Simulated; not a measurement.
# Co: spin states, part 3 of 4

Aim: hold the cell of Co and change the physics step by step: no spin polarisation; the two moments start opposed.

DFT PBE; a database cell (COD). «Crystal datasets» are all-electron PAW datasets made for this crystal. The steps go on from the part before.

## Step 5: The two moments start opposed, PAW

input.yaml reads:

```yaml
crystal:
  lattice:
    - [2.5190008694, 0.0, 0.0]
    - [-1.2595004347, 2.1815187451, 0.0]
    - [0.0, 0.0, 4.091]
  atoms:
    - { symbol: Co, position: [0.3333333333, 0.6666666667, 0.25], spin: 2.0 }
    - { symbol: Co, position: [0.6666666667, 0.3333333333, 0.75], spin: -2.0 }
magnetization:
  spin_polarized: true
kpoints:
  mp_grid: { grid: [19, 19, 10] }
scf:
  occupations: { method: fermi_dirac, width: 0.08 }
hamiltonian:
  xc: pbe
  pseudopotentials: { kind: paw }
output:
  forces: true
  stress: true
  eigenvalues: true
  efg: { contact_densities: true }
  populations: true
```

Standard output:

```text
Engine: dft
Pseudopotentials: kind: paw
Pseudopotential: Co, paw, valence charge 17, recommended cutoff 420 eV (normal)
Functional definition: PBE
  parameter kappa = 0.804
  parameter beta = 0.06672455060314922
  exchange = pbe_x(kappa = kappa, mu = beta*pi^2/3)
  correlation = pbe_c(beta = beta)
Crystal: 2 atoms, lattice volume = 22.481 Å³
Basis set: ecut = 420 eV, 451 PW (Γ), exchange–correlation on 36×36×60 points (8 copies of the dense FFT grid, shifted against one another)
Bands: 23, of which v1, the nominal top of the filled ones, is band 17 counted from 1 (16 counted from 0)
Symmetry: 12 space group operations
Space group: P-6m2 (ITA 187), of the structure as read, at distance tolerance 2.8e-5 Å
Magnetic group: BNS 194.267 (UNI 1497), of the structure as read, at distance tolerance 2.8e-5 Å
k-points: 240 of 3610 (time reversal used)
Non-local potential: Co, projectors of the file, l = 0: 3, l = 1: 2, l = 2: 3, l = 3: 1
PAW form: soft (Blöchl's): semilocal exchange-correlation on the pseudo side does not see the compensation charge
PAW one-centre angular grid: Co, 590 points (default); XC on 64 Gauss nodes
Initial density: superposition of atomic densities (chi_scale 0.1, normalization cell)
Starting moments: Σ|m| = 4 μB on 2 of 2 sites
Starting magnetic order: antiferromagnet; an inversion exchanges its spin sublattices: spin-degenerate at every k-point
Initial wavefunctions: pseudopotential atomic-orbital guess
Functional: x = pbe(κ = 0.804, μ = 0.2195149727645171), c = pbe(β = 0.06672455060314922)
SCF iter   1: F=—  HF=-10251.476540 eV  |F-HF|=—  |Δ(HF+E_count)|=         —  Δρ=9.60e-2 (↑9.60e-2 ↓9.60e-2)  dr2=2.29e0  dr2_m=9.88e-1  M=0.000 μB ∫|m|=2.714 μB  β_m=0.30  ethr=3.10e-3  ⟨swp⟩=5.3  Hψ=41106  notcnv=0  defer=6
Mixer restart at iter 1: flushing history
preconditioner: auto → none  [metal: Δε(μ)=0.005 eV  Ē_g=8.694 eV  σ=0.080 eV  W_gap=0.01  n_scr=8 (ndim 8)  ℏωp=33.2 eV  f_vac=0.000  D(μ)=4.54/eV (n_scr^D=96)  sad-step TF]
SCF iter   2: F=—  HF=-10250.664222 eV  |F-HF|=—  |Δ(HF+E_count)|=   8.12e-1  Δρ=3.89e-2 (↑3.89e-2 ↓3.89e-2)  dr2=1.47e-1  dr2_m=2.64e-1  M=-0.000 μB ∫|m|=2.863 μB  β_m=0.38  ethr=3.10e-3  ⟨swp⟩=2.6  Hψ=20911  notcnv=0  defer=48
SCF iter   3: F=—  HF=-10251.268165 eV  |F-HF|=—  |Δ(HF+E_count)|=   6.04e-1  Δρ=2.74e-2 (↑2.74e-2 ↓2.74e-2)  dr2=5.38e-3  dr2_m=1.51e-1  M=0.000 μB ∫|m|=2.748 μB  β_m=0.69  ethr=4.34e-4  ⟨swp⟩=2.4  Hψ=14875  notcnv=0  defer=48
SCF iter   4: F=—  HF=-10251.839468 eV  |F-HF|=—  |Δ(HF+E_count)|=   5.71e-1  Δρ=1.94e-2 (↑1.94e-2 ↓1.94e-2)  dr2=2.80e-3  dr2_m=7.53e-2  M=0.000 μB ∫|m|=2.453 μB  β_m=0.85  ethr=1.58e-5  ⟨swp⟩=3.3  Hψ=25359  notcnv=0  defer=48
SCF iter   5: F=—  HF=-10251.848559 eV  |F-HF|=—  |Δ(HF+E_count)|=   9.09e-3  Δρ=8.19e-3 (↑8.15e-3 ↓8.19e-3)  dr2=2.01e-2  dr2_m=6.25e-3  M=-0.001 μB ∫|m|=2.215 μB  β_m=0.92  ethr=8.23e-6  ⟨swp⟩=2.0  Hψ=25471  notcnv=0  defer=66
SCF iter   6: F=—  HF=-10251.852356 eV  |F-HF|=—  |Δ(HF+E_count)|=   3.80e-3  Δρ=4.47e-3 (↑4.35e-3 ↓4.47e-3)  dr2=9.92e-3  dr2_m=1.74e-4  M=0.002 μB ∫|m|=2.192 μB  β_m=0.96  ethr=8.23e-6  ⟨swp⟩=2.1  Hψ=15907  notcnv=0  defer=66
SCF iter   7: F=—  HF=-10251.862440 eV  |F-HF|=—  |Δ(HF+E_count)|=   1.01e-2  Δρ=2.36e-2 (↑2.23e-2 ↓2.36e-2)  dr2=1.73e-2  dr2_m=1.04e-1  M=-0.279 μB ∫|m|=2.205 μB  β_m=0.54  ethr=8.23e-6  ⟨swp⟩=2.0  Hψ=21736  notcnv=0  defer=74  recentre
SCF iter   8: F=—  HF=-10251.853310 eV  |F-HF|=—  |Δ(HF+E_count)|=   9.13e-3  Δρ=2.48e-3 (↑1.51e-3 ↓2.48e-3)  dr2=2.22e-3  dr2_m=2.40e-4  M=-0.017 μB ∫|m|=2.229 μB  β_m=0.40  ethr=8.23e-6  ⟨swp⟩=2.1  Hψ=14172  notcnv=0  defer=81
SCF iter   9: F=—  HF=-10251.853158 eV  |F-HF|=—  |Δ(HF+E_count)|=   1.52e-4  Δρ=7.90e-4 (↑4.25e-4 ↓7.90e-4)  dr2=9.83e-5  dr2_m=2.75e-5  M=-0.005 μB ∫|m|=2.232 μB  β_m=0.61  ethr=6.54e-6  ⟨swp⟩=1.3  Hψ=12052  notcnv=0  defer=82
SCF iter  10: F=—  HF=-10251.853299 eV  |F-HF|=—  |Δ(HF+E_count)|=   1.40e-4  Δρ=2.06e-3 (↑1.59e-3 ↓2.06e-3)  dr2=2.85e-5  dr2_m=6.85e-4  M=-0.025 μB ∫|m|=2.223 μB  β_m=0.61  ethr=2.89e-7  ⟨swp⟩=2.0  Hψ=18849  notcnv=0  defer=82
SCF iter  11: F=—  HF=-10251.853496 eV  |F-HF|=—  |Δ(HF+E_count)|=   1.98e-4  Δρ=3.66e-3 (↑3.55e-3 ↓3.66e-3)  dr2=2.74e-5  dr2_m=2.67e-3  M=-0.048 μB ∫|m|=2.220 μB  β_m=0.77  ethr=8.39e-8  ⟨swp⟩=2.0  Hψ=18602  notcnv=0  defer=82  recentre
SCF iter  12: F=—  HF=-10251.853341 eV  |F-HF|=—  |Δ(HF+E_count)|=   1.55e-4  Δρ=2.11e-3 (↑2.11e-3 ↓2.11e-3)  dr2=2.47e-5  dr2_m=9.12e-4  M=-0.031 μB ∫|m|=2.217 μB  β_m=0.89  ethr=8.04e-8  ⟨swp⟩=1.6  Hψ=12603  notcnv=0  defer=82
SCF iter  13: F=—  HF=-10251.853885 eV  |F-HF|=—  |Δ(HF+E_count)|=   5.44e-4  Δρ=5.79e-3 (↑5.77e-3 ↓5.79e-3)  dr2=3.88e-5  dr2_m=6.87e-3  M=-0.079 μB ∫|m|=2.215 μB  β_m=0.55  ethr=7.26e-8  ⟨swp⟩=1.6  Hψ=12364  notcnv=0  defer=82  recentre
SCF iter  14: F=—  HF=-10251.854538 eV  |F-HF|=—  |Δ(HF+E_count)|=         —  Δρ=8.37e-3 (↑8.37e-3 ↓8.22e-3)  dr2=9.39e-5  dr2_m=1.42e-2  M=-0.113 μB ∫|m|=2.212 μB  β_m=0.55  ethr=7.26e-8  ⟨swp⟩=1.6  Hψ=12695  notcnv=0  defer=82
Mixer restart at iter 14: flushing history
SCF iter  15: F=—  HF=-10253.244253 eV  |F-HF|=—  |Δ(HF+E_count)|=         —  Δρ=2.64e-1 (↑2.60e-1 ↓2.64e-1)  dr2=1.19e-2  dr2_m=1.41e1  M=-2.910 μB ∫|m|=3.019 μB  β_m=0.55  ethr=7.26e-8  ⟨swp⟩=2.0  Hψ=19608  notcnv=0  defer=82
Mixer restart at iter 15: flushing history
SCF iter  16: F=—  HF=-10252.635982 eV  |F-HF|=—  |Δ(HF+E_count)|=   6.08e-1  Δρ=1.56e-1 (↑1.56e-1 ↓1.52e-1)  dr2=1.29e-2  dr2_m=4.90e0  M=-3.150 μB ∫|m|=3.342 μB  β_m=0.78  ethr=7.26e-8  ⟨swp⟩=4.3  Hψ=36141  notcnv=0  defer=88
SCF iter  17: F=—  HF=-10252.419533 eV  |F-HF|=—  |Δ(HF+E_count)|=   2.16e-1  Δρ=7.84e-2 (↑7.84e-2 ↓1.78e-2)  dr2=1.60e0  dr2_m=2.60e-1  M=-3.295 μB ∫|m|=3.628 μB  β_m=0.53  ethr=7.26e-8  ⟨swp⟩=4.6  Hψ=43080  notcnv=0  defer=98
SCF iter  18: F=—  HF=-10252.312081 eV  |F-HF|=—  |Δ(HF+E_count)|=   1.07e-1  Δρ=1.76e-2 (↑1.73e-2 ↓1.76e-2)  dr2=1.29e-1  dr2_m=2.63e-2  M=-3.296 μB ∫|m|=3.625 μB  β_m=0.45  ethr=7.26e-8  ⟨swp⟩=4.8  Hψ=41007  notcnv=0  defer=98
SCF iter  19: F=—  HF=-10252.305535 eV  |F-HF|=—  |Δ(HF+E_count)|=   6.55e-3  Δρ=3.92e-3 (↑3.92e-3 ↓2.54e-3)  dr2=5.04e-3  dr2_m=8.28e-4  M=-3.288 μB ∫|m|=3.617 μB  β_m=0.53  ethr=7.26e-8  ⟨swp⟩=3.1  Hψ=33895  notcnv=0  defer=94
SCF iter  20: F=—  HF=-10252.306006 eV  |F-HF|=—  |Δ(HF+E_count)|=   4.71e-4  Δρ=2.26e-3 (↑1.77e-3 ↓2.26e-3)  dr2=6.72e-4  dr2_m=5.85e-4  M=-3.287 μB ∫|m|=3.622 μB  β_m=0.50  ethr=7.26e-8  ⟨swp⟩=3.0  Hψ=23846  notcnv=0  defer=94
SCF iter  21: F=—  HF=-10252.306027 eV  |F-HF|=—  |Δ(HF+E_count)|=   2.10e-5  Δρ=5.53e-4 (↑5.53e-4 ↓1.98e-4)  dr2=3.57e-5  dr2_m=2.50e-5  M=-3.287 μB ∫|m|=3.630 μB  β_m=0.52  ethr=7.26e-8  ⟨swp⟩=2.5  Hψ=20652  notcnv=0  defer=94
SCF iter  22: F=—  HF=-10252.306049 eV  |F-HF|=—  |Δ(HF+E_count)|=   2.22e-5  Δρ=1.00e-4 (↑1.00e-4 ↓5.80e-5)  dr2=1.81e-6  dr2_m=8.37e-7  M=-3.287 μB ∫|m|=3.632 μB  β_m=0.76  ethr=7.26e-8  ⟨swp⟩=2.1  Hψ=15140  notcnv=0  defer=94
SCF iter  23: F=—  HF=-10252.306051 eV  |F-HF|=—  |Δ(HF+E_count)|=   1.83e-6  Δρ=6.13e-5 (↑6.13e-5 ↓4.91e-5)  dr2=4.04e-8  dr2_m=6.24e-7  M=-3.287 μB ∫|m|=3.632 μB  β_m=0.81  ethr=5.32e-9  ⟨swp⟩=2.1  Hψ=16083  notcnv=0  defer=94
SCF iter  24: F=—  HF=-10252.306051 eV  |F-HF|=—  |Δ(HF+E_count)|=   2.32e-8  Δρ=1.33e-5 (↑1.33e-5 ↓4.19e-6)  dr2=3.73e-8  dr2_m=1.53e-8  M=-3.287 μB ∫|m|=3.632 μB  β_m=0.91  ethr=1.19e-10  ⟨swp⟩=2.1  Hψ=18459  notcnv=0  defer=94
SCF iter  25: F=-10252.306051 eV  HF=-10252.306051 eV  |F-HF|=3.49e-8  |Δ(HF+E_count)|=  6.71e-10  Δρ=1.14e-5 (↑1.14e-5 ↓1.43e-6)  dr2=3.89e-8  dr2_m=5.16e-9  M=-3.287 μB ∫|m|=3.632 μB  ethr=1.10e-10  ⟨swp⟩=2.9  Hψ=31974  notcnv=0
SCF 1 converged in 25 iterations: F = -10252.306051 eV  dr2 = 3.89e-8
WARN: the starting moments were not kept: 1 of 2 ended reversed and 1 kept their direction, counting a site from 0.1 μB. The largest reversed, site 0 (counted from 0, in the order of the report's site_moments_mub), started with +2.0 μB and closes at -1.7e0 μB in its sphere. The starting moments cancel, and the net magnetisation is 3.3e0 μB in size, over 0.1 of its absolute magnetisation of 3.6e0 μB. The SCF closed on another magnetic arrangement than the starting moments describe; that does not show which of the two is lower. To try another start: change the starting moments (crystal.atoms[].spin, magnetization.per_species, magnetization.initial_magnetization, or on a non-collinear deck that types none of these the spinor_matrix: blocks that start its atoms; where the total moment is fixed, keep their sum and leave initial_magnetization as it is; typed ones take the place of any that the run laid by itself, positive ones on a crystal's lanthanoids without a Hubbard term where scf.initial_density.shell_occupations: [] is typed); see also scf.mixing.spin_hold.
SCF converged after 25 iterations
Magnetization: -3.2872 μB (15.3564 up, 18.6436 down)
Absolute magnetization: 3.6328 μB (∫|ρ↑−ρ↓|, with the PAW one-centre terms)
Spin contamination: 0.0609 ħ² per cell (⟨S²⟩ above its minimum at these occupations)
Per-site moments (μB) at R_I (Å): [(-1.7224876564343423, 1.0353003893232795), (-1.7225387053379329, 1.0353003893232795)]
Free energy (F): -10252.306051 eV
Harris-Foulkes:  -10252.306051 eV  (|F-HF|=3.49e-8)
Internal energy: -10252.266181 eV  (E = F + TS)
E sigma→0 (E₀):  -10252.286116 eV
Entropy (-TS):   -0.039871 eV (-19.935 meV/atom)
Fermi energy:    17.923117 eV
--- Per-component energies (eV) ---
  E_band       = -512.830637
  E_kinetic    = 905.087736
  E_local      = -5765.588641  (includes V_loc(G=0)·N_el)
  E_nonlocal   = 908.529651
  E_hartree    = 2412.548104
  E_xc         = -317.223161
  E_vxc        = -409.297466  (∫ρ·V_xc dr)
  E_paw        = -3030.160940  (= ΣΔE_a)
  E_vpaw       = -976.657184  (= ΣTr[D̂ρ^β])
  E_aug_tail   = 0.000170  (compensation charges beyond the density's cutoff)
  E_ewald      = -5365.459098
  E_smearing   = -0.039871  (= −TS)
  E_closure    = 0.000000  (closes the sum)
  Σ components = -10252.306051   (vs F -10252.306051, Δ=0.00e0)
--- Forces (eV/Å), atoms counted from 1 ---
  atom   1  Co     0.00000000     0.00000000     0.00000000
  atom   2  Co     0.00000000    -0.00000000     0.00000000
  max |Σ_I F_I| component: 2.31e-17 eV/Å
--- Stress (GPa, compression-positive) ---
       -6.267442      -0.000000       0.000000
        0.000000      -6.267442       0.000000
        0.000000       0.000000      -7.220321
  P = ⅓ Tr σ = -6.5851 GPa (-65.851 kbar)
--- PAW observables at the nuclei: V_zz in 10²¹ V/m², potentials from the cell's mean, atoms counted from 1 ---
  atom   1  Co V_zz =    -0.198536   η = 0.0000   by run symmetry: allowed
            electrostatic potential = -3392.125765 V   contact ρ = 114694.880151 e/Å³   contact ρ_s (e/Å³): all electrons +3.371428, valence -1.135325
  atom   2  Co V_zz =    -0.198349   η = 0.0000   by run symmetry: allowed
            electrostatic potential = -3392.123255 V   contact ρ = 114694.882093 e/Å³   contact ρ_s (e/Å³): all electrons +3.371565, valence -1.135309
--- Band table (eV; the first three rows and the last of 480) ---
  k-point 0 ↑: bands = ["-76.0446", "-75.9935", "-39.4831", "-39.2184", "-39.2184", "-39.1739", "-39.1739", "-39.1704", "9.0752", "13.8299", "16.9785", "17.0349", "17.0349", "17.3815", "17.3815", "17.6331", "17.8124", "17.8124", "18.9724", "18.9724", "24.8910", "39.1448", "41.9133"]
  k-point 1 ↑: bands = ["-76.0432", "-75.9947", "-39.4756", "-39.2173", "-39.2173", "-39.1781", "-39.1749", "-39.1749", "9.1737", "13.7471", "16.9463", "17.0078", "17.0078", "17.3518", "17.3518", "17.3873", "17.8779", "17.8779", "18.9675", "18.9675", "25.3940", "39.0959", "41.6002"]
  k-point 2 ↑: bands = ["-76.0396", "-75.9983", "-39.4537", "-39.2142", "-39.2142", "-39.2007", "-39.1781", "-39.1781", "9.4657", "13.4582", "16.8549", "16.8956", "16.9566", "16.9566", "17.2724", "17.2724", "18.0404", "18.0404", "18.9457", "18.9457", "26.6935", "38.7850", "40.0838"]
  k-point 239 ↓: bands = ["-78.0875", "-78.0875", "-41.4636", "-41.4636", "-41.3985", "-41.3984", "-41.2908", "-41.2908", "14.0542", "14.0542", "14.3699", "14.3699", "15.0118", "15.0119", "16.0186", "16.0186", "17.0952", "17.0952", "23.0343", "23.0344", "25.2119", "25.2119", "27.1365"]
--- Löwdin populations: 2 sites ---
  site symbol       q [e]    m [muB]
     0     Co     16.7784    -1.7117
     1     Co     16.7783    -1.7117
  spilling = 0.013039 (of n_electrons = 34.000000)
```

Wall time 38 s (1 thread, shared host).

Result: pressure -6.59 GPa; no gap; spin moments Co1 -1.72, Co2 -1.72 μB; Vzz Co1 -0.20 (η = 0.00), Co2 -0.20 (η = 0.00) (10²¹ V/m²).

[end of part 3 of 4]
